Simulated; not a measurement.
Set up this calculation, as the native input.

```yaml
Task: band structure
Functional: LDA
Potentials_or_basis: built-in PAW
Cutoff: "420 eV (not typed: the program's choice for these potentials)"
k_mesh: 9 × 9 × 9
Occupations: fermi-dirac, width 0.05 eV
Spin: no spin polarisation
Path: "[[\"G\", \"L\", \"B1\"], [\"B\", \"Z\", \"G\", \"X\"], [\"Q\", \"F\", \"P1\", \"Z\"], [\"L\", \"P\"]]"
Points_for_each_segment_of_the_path: 14
```

YScO2:

```
Y Sc O
1.0
     1.79327    1.03535    6.13181
    -1.79327    1.03535    6.13181
     0.00000   -2.07069    6.13181
Y Sc O
1 1 2
Direct
  0.50000 0.50000 0.50000
  0.00000 0.00000 0.00000
  0.89002 0.89002 0.89002
  0.10998 0.10998 0.10998
```

The cell comes from a database or a generator and needn't be the stable form of this composition.

The input as run:

input.yaml

```yaml
crystal:
  lattice:
    - [1.7932738993, 1.0353471685, 6.1318140334]
    - [-1.7932738993, 1.0353471685, 6.1318140334]
    - [0.0, -2.070694337, 6.1318140334]
  atoms:
    - { symbol: "Y", position: [0.5, 0.5, 0.5] }
    - { symbol: Sc, position: [0.0, 0.0, 0.0] }
    - { symbol: O, position: [0.890021, 0.890021, 0.890021] }
    - { symbol: O, position: [0.109979, 0.109979, 0.109979] }
hamiltonian:
  xc: lda
  pseudopotentials: { kind: paw }
kpoints:
  mp_grid: { grid: [9, 9, 9] }
  band_path:
    path:
      - [[0.0, 0.0, 0.0], [0.5, 0.0, 0.0], [0.5, 0.1856731947, -0.1856731947]]
      - [[0.8143268053, 0.5, 0.1856731947], [0.5, 0.5, 0.5], [0.0, 0.0, 0.0], [0.3428365974, 0.0, -0.3428365974]]
      - [[0.6571634026, 0.3428365974, 0.0], [0.5, 0.5, 0.0], [0.6571634026, 0.6571634026, 0.1856731947], [0.5, 0.5, 0.5]]
      - [[0.5, 0.0, 0.0], [0.8143268053, 0.3428365974, 0.3428365974]]
    npoints: 14
scf:
  occupations: { method: fermi_dirac, width: 0.05 }
  n_extra_bands: 10
output:
  forces: true
  stress: true
  eigenvalues: true
  fatbands: true
  write_density: true
  write_potential: true
  elf: true
  volumetric_format: npy
```

Potentials or basis: built-in PAW.

The run is started by

```console
$ dft run input.yaml --threads 2 --pin off --max-ram 5632MiB --backend cpu --events-out ev --progress --plain --runs-dir out
```

Results of the run:

| Property | Result |
| --- | --- |
| Pressure | -8.4 GPa |
| Largest force | 0.028 eV/Å |
| Band gap along the path | none (metal or under the smearing width) |

Caveat: the pressure holds a Pulay correction of +0.5 GPa for the finite cutoff; the PAW data sets come from PBE, with cores solved anew for the run's functional, which leaves a small shift of forces and pressure.

It took 8.8 s on 2 threads of Arm Neoverse V2, with other jobs on the host, peak memory 0.46 GiB.
